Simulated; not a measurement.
MoRu under changes of volume

One of the cells (14.910 Å³/atom); the others are scaled copies at fixed shape and fractional positions:

```
Ru Mo
1.0
     2.77741    0.00000    0.00000
    -1.38871    2.40531    0.00000
     0.00000    0.00000    4.46371
Ru Mo
1 1
Direct
  0.33333 0.66667 0.50000
  0.66667 0.33333 0.00000
```

The cell comes from a database or a generator and needn't be the stable form of this composition.

* Program: an electronic-structure code
* Functional: PBE0
* Potentials or basis: built-in PAW
* Cutoff: 420 eV (not typed: the program's choice for these potentials)
* k mesh: 6 × 6 × 4
* Occupations: fermi-dirac, width 0.05 eV
* Spin: no spin polarisation

| volume (Å³/atom) | energy over the lowest point (meV/atom) | pressure (GPa) |
| --- | --- | --- |
| 14.015 | 4.36 | 5.9 |
| 14.314 | 0.00 | -1.1 |
| 14.612 | 7.94 | -7.3 |
| 14.910 | ? | ? |
| 15.208 | 54.91 | -17.6 |
| 15.506 | 91.81 | -22.0 |
| 15.805 | 136.43 | -25.9 |

Question: What does the run at 14.910 Å³/atom give?

Answer: Energy over the lowest point 26.69 meV/atom; pressure -12.6 GPa.

Worked out: A Birch-Murnaghan fit of order 3 (a polynomial in V^(-2/3)) to the other rows has its minimum at 14.26 Å³/atom with B0 = V·E''(V) = 319 GPa and B' = 4.6 at fixed shape and positions, which overstates the stiffness. It gives 26.61 meV/atom at 14.910 Å³/atom, against the run's 26.69, and -dE/dV = -12.7 GPa, against -12.6.

Energies are extrapolated to zero smearing.

Caveats: all runs use coarse meshes; the PAW data sets come from PBE, with cores solved anew for the run's functional, which leaves a small shift of forces and pressure; the thresholds are loose for stress.

Timing: 7 timed runs behind this (PBE0 single point; inputs of 2 atoms) took 29 to 35 s of wall time each (median 32 s), on 2 threads of Intel Xeon at 2.7 GHz. Launch command: `dft run input.yaml --threads 2 --pin off --max-ram 5632MiB --backend cpu --events-out ev --progress --plain --runs-dir out`. The hosts were shared with other jobs. The program was a development build.
